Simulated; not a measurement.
# Excited configurations of I⁺

Aim: excitation energies and quantum defects of the outer electron of I⁺, by total-energy differences.

Program: a radial shooting solver on a logarithmic mesh, Libxc functionals. Level of theory: non-relativistic Kohn-Sham, r2SCAN, spin-unpolarised, spherical densities, point nucleus. These are calculated values, not measurements, unless marked.

**1. The system**

| Item | Value |
| --- | --- |
| element | iodine (Z = 53) |
| charge | +1 |
| electrons | 52 |
| configuration | [Kr] 4d10 5s2 5p4 |

The outer shells:

I⁺
```
[Kr] core
4d [↑↓][↑↓][↑↓][↑↓][↑↓]
5s [↑↓]
5p [↑↓][↑ ][↑ ]
```

**2. Ground configuration: [Kr] 4d10 5s2 5p4**

Input:

```text
Z 53
configuration [Kr] 4d10 5s2 5p4
relativity non-relativistic
functional r2scan,r2scan
spin unpolarised
nucleus point
```

**3. The ion: [Kr] 4d10 5s2 5p3**

Input:

```text
Z 53
configuration [Kr] 4d10 5s2 5p3
relativity non-relativistic
functional r2scan,r2scan
spin unpolarised
nucleus point
```

**4. Outer electron in 4f: [Kr] 4d10 5s2 5p3 4f1**

Input:

```text
Z 53
configuration [Kr] 4d10 5s2 5p3 4f1
relativity non-relativistic
functional r2scan,r2scan
spin unpolarised
nucleus point
```

**5. Outer electron in 6d: [Kr] 4d10 5s2 5p3 6d1**

Input:

```text
Z 53
configuration [Kr] 4d10 5s2 5p3 6d1
relativity non-relativistic
functional r2scan,r2scan
spin unpolarised
nucleus point
```

**6. Outer electron in 6f: [Kr] 4d10 5s2 5p3 6f1**

Input:

```text
Z 53
configuration [Kr] 4d10 5s2 5p3 6f1
relativity non-relativistic
functional r2scan,r2scan
spin unpolarised
nucleus point
```

**7. Outer electron in 7p: [Kr] 4d10 5s2 5p3 7p1**

Input:

```text
Z 53
configuration [Kr] 4d10 5s2 5p3 7p1
relativity non-relativistic
functional r2scan,r2scan
spin unpolarised
nucleus point
```

**8. Outer electron in 7d: [Kr] 4d10 5s2 5p3 7d1**

Input:

```text
Z 53
configuration [Kr] 4d10 5s2 5p3 7d1
relativity non-relativistic
functional r2scan,r2scan
spin unpolarised
nucleus point
```

Before running it: what results should come out? Wanted: for each run, outer orbital; excitation; binding; n*; quantum defect; <r>.

**Answer**, as computed:

```tsv
outer orbital	excitation (eV)	binding (eV)	n*	quantum defect	<r> (bohr)
4f	16.563	3.491	3.948	0.052	8.030
6d	16.015	4.039	3.671	2.329	8.869
6f	18.267	1.787	5.519	0.481	19.85
7p	16.537	3.517	3.934	3.066	11.35
7d	17.542	2.513	4.654	2.346	15.17
```

In words: Binding is E(ion) − E, and n* = 2/√(2·binding) in atomic units. The Δ-SCF energy to the ion that was run is 20.054 eV (NIST's first ionisation energy, to the ion's ground state: 19.131 eV, measured). Mean quantum defects: f 0.27, d 2.34, p 3.07. They fall with l, since high-l orbitals stay out of the core. Self-interaction in the functional shifts them, so they are the method's values and not measured ones. Relativity is left out here, which matters for elements this heavy. Spin polarisation and multiplet splitting are left out, so open shells lie too high by an amount that depends on their filling.

**Sources of the measured values.**

NIST reports: ionisation energy of I⁺ 19.1313 eV.

Time and hardware: 7 timed runs behind this needed 0.09 to 0.24 s of wall time each (median 0.13 s), on one thread (processor not recorded).
